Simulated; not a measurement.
# SnH3NCl2: a short trajectory

What does SnH3NCl2 do in its first 50 fs with a Nosé-Hoover thermostat, with the temperature set to 500 K?

Method: r2SCAN/def2-SVP with D3(BJ) dispersion; program: unnamed code, Gaussian basis.

### 1 Structure used throughout

The geometry comes from an earlier relaxation with PBE0-D4/def2-TZVP; it is a stationary point, not always the lowest conformer. Sn takes the def2 core potential; no spin-orbit term is included.

SMILES `[NH2][SnH]([Cl])[Cl]`, 7 atoms, charge 0, spin multiplicity 1.

Atoms are counted from 1 here; the program's logs count them from 0.

Bond lengths: N1–Sn2 2.000 Å, N1–H5 1.012 Å, N1–H6 1.012 Å, Sn2–Cl3 2.312 Å, Sn2–Cl4 2.312 Å, Sn2–H7 1.701 Å. Angles: Sn2–N1–H5 114.2°, Sn2–N1–H6 114.1°, H5–N1–H6 109.1°, N1–Sn2–Cl3 104.8°, N1–Sn2–Cl4 104.7°, N1–Sn2–H7 121.9°, Cl3–Sn2–Cl4 109.6°, Cl3–Sn2–H7 107.7°, Cl4–Sn2–H7 107.8°.

Geometry (Å):

```mol
Cl2H3NSn
  3D, bonds by distance, orders not assigned

  7  6  0  0  0  0  0  0  0  0999 V2000
   -0.7106    1.0876    0.1479 N   0  0
    0.3970   -0.5595   -0.0943 Sn  0  0
    0.7252   -1.3704    2.0456 Cl  0  0
   -0.9610   -2.0105   -1.2754 Cl  0  0
   -0.2736    1.8004    0.7178 H   0  0
   -1.0269    1.5035   -0.7186 H   0  0
    1.9110   -0.5190   -0.8688 H   0  0
  1  2  8  0
  2  3  8  0
  2  4  8  0
  1  5  8  0
  1  6  8  0
  2  7  8  0
M  END
```

### 2 The run

The input, in.yaml:

```yaml
crystal:
  periodic: [false, false, false]
  atoms:
    - {symbol: N, position_ang: [-0.710587, 1.087626, 0.147927]}
    - {symbol: Sn, position_ang: [0.396999, -0.559454, -0.094331]}
    - {symbol: Cl, position_ang: [0.725155, -1.370441, 2.045555]}
    - {symbol: Cl, position_ang: [-0.960976, -2.010480, -1.275399]}
    - {symbol: H, position_ang: [-0.273610, 1.800360, 0.717764]}
    - {symbol: H, position_ang: [-1.026881, 1.503464, -0.718562]}
    - {symbol: H, position_ang: [1.911000, -0.518975, -0.868754]}
basis:
  gaussian: {orbitals: def2-SVP}
hamiltonian: {xc: {name: r2SCAN}, dispersion: d3bj}
md: {timestep: 1 fs, n_steps: 50, ensemble: nvt_nose_hoover, temperature: 500, initial_velocities: maxwell_boltzmann, seed: 28}
```

On the command line:

```sh
dft run in.yaml --threads 4 --pin off --events-out ev --progress --plain --max-ram 10444MiB
```

Output, shortened:

```text
Warning: the engine holds no damping parameters fitted to this dispersion correction and functional, so the run takes those fitted to r2scan beside the three-body term, which d3bj leaves out (hamiltonian.dispersion, under Limitations)
Functional definition: r2SCAN
  name "r2SCAN"
  cite "Furness, Kaplan, Ning, Perdew & Sun, J. Phys. Chem. Lett. 11, 8208 (2020) doi:10.1021/acs.jpclett.0c02405"
  cite "Furness, Kaplan, Ning, Perdew & Sun, J. Phys. Chem. Lett. 11, 9248 (2020) doi:10.1021/acs.jpclett.0c03077"
  parent r2scan
[...]
1027 factors; their error is unknown
[...]
mean field -32408.60945407 eV, -1190.9944300924 hartree, gradient 1.1e-5 eV, S^2 0.000000; 0 other end points of the search recorded, 0 dependent functions left out
[...]
reference -32408.60946433 eV, -1190.9944304695 hartree; 33, 33 occupied and 58, 58 virtual orbitals, 1027 factors
md step     0: t =     0.00 fs  T =   500.0 K  F+E_penalty+E_count = -32408.66146063 eV  E_kin = 0.323150 eV  conserved = -32408.33831064 eV  (29 SCF iters)
[...]
md step    12: t =    12.00 fs  T =   313.7 K  F+E_penalty+E_count = -32408.53225028 eV  E_kin = 0.202736 eV  conserved = -32408.33009583 eV  (31 SCF iters)
[...]
md step    24: t =    24.00 fs  T =   328.1 K  F+E_penalty+E_count = -32408.54627067 eV  E_kin = 0.212040 eV  conserved = -32408.33683332 eV  (31 SCF iters)
[...]
md step    36: t =    36.00 fs  T =   262.4 K  F+E_penalty+E_count = -32408.49414637 eV  E_kin = 0.169561 eV  conserved = -32408.33143843 eV  (31 SCF iters)
[...]
md step    48: t =    48.00 fs  T =   322.3 K  F+E_penalty+E_count = -32408.52690893 eV  E_kin = 0.208317 eV  conserved = -32408.33300481 eV  (31 SCF iters)
[...]
md step    49: t =    49.00 fs  T =   312.2 K  F+E_penalty+E_count = -32408.51880784 eV  E_kin = 0.201746 eV  conserved = -32408.33225989 eV  (30 SCF iters)
[...]
md step    50: t =    50.00 fs  T =   319.2 K  F+E_penalty+E_count = -32408.52164757 eV  E_kin = 0.206295 eV  conserved = -32408.33135086 eV  (30 SCF iters)
Total energy: -32408.52165780 eV, -1190.9912036393 hartree
Atom 0 at    -0.655393     1.181884    -0.043309 Å, force    -0.377229     1.105368     1.104651 eV/Å
Atom 1 at     0.386746    -0.502280    -0.088792 Å, force     0.557252    -1.373285    -0.396483 eV/Å
Atom 2 at     0.731922    -1.509454     2.036438 Å, force    -0.071496     0.394617    -0.291369 eV/Å
Atom 3 at    -0.957193    -2.103090    -1.210280 Å, force     0.046103     0.135706     0.119199 eV/Å
Atom 4 at    -0.860749     1.539428     0.938625 Å, force     0.434565    -0.163787    -1.891786 eV/Å
Atom 5 at    -0.297498     1.873233    -0.733848 Å, force    -0.384537    -0.223931     1.052474 eV/Å
Atom 6 at     1.838290    -0.525005    -1.038804 Å, force    -0.204658     0.125312     0.303314 eV/Å
Dipole moment:     0.312895     0.835403    -0.056304 e Å
```

Wall time 2.6 min (4 threads of Arm Neoverse N1, shared host).

### 3 The trajectory

Every 4 steps, with energies from the start:

```
time (fs)  T (K)  potential (meV)  conserved (meV)  Sn2–Cl3 (Å)
      0.0    500              0.0             0.00        2.312
      4.0    402             69.2             6.08        2.334
      8.0    383             83.2             7.15        2.356
     12.0    314            129.2             8.21        2.379
     16.0    275            153.5             7.02        2.399
     20.0    279            149.9             5.21        2.416
     24.0    328            115.2             1.48        2.428
     28.0    257            164.0             3.13        2.435
     32.0    260            166.3             6.30        2.437
     36.0    262            167.3             6.87        2.433
     40.0    229            190.7             7.06        2.424
     44.0    349            113.7             4.71        2.408
     48.0    322            134.6             5.31        2.388
```

Positions (Å) and forces (eV/Å) at 50.0 fs:

```xyz
7

N    -0.655    1.182   -0.043   -0.377    1.105    1.105
Sn    0.387   -0.502   -0.089    0.557   -1.373   -0.396
Cl    0.732   -1.509    2.036   -0.071    0.395   -0.291
Cl   -0.957   -2.103   -1.210    0.046    0.136    0.119
H    -0.861    1.539    0.939    0.435   -0.164   -1.892
H    -0.297    1.873   -0.734   -0.385   -0.224    1.052
H     1.838   -0.525   -1.039   -0.205    0.125    0.303
```

### 4 Results

| quantity | value |
| --- | --- |
| length | 50 steps of 1.0 fs |
| temperature, first and last frame | 500, 319 K |
| temperature, second half | mean 283 K, from 220 to 355 K |
| swing of the potential | 193 meV |
| largest change of the conserved energy | 9.30 meV |
| range of Sn2–Cl3 | 2.312 to 2.437 Å |

In words: From 500 K at the start the temperature swings between 220 and 500 K: with 7 atoms there is no steady value. The conserved energy moves by 9.30 meV, 4.8 % of the potential's swing. Sn2–Cl3 swings as far as any bond, by 0.13 Å; no bond breaks. A run of 50 fs gives no averages.
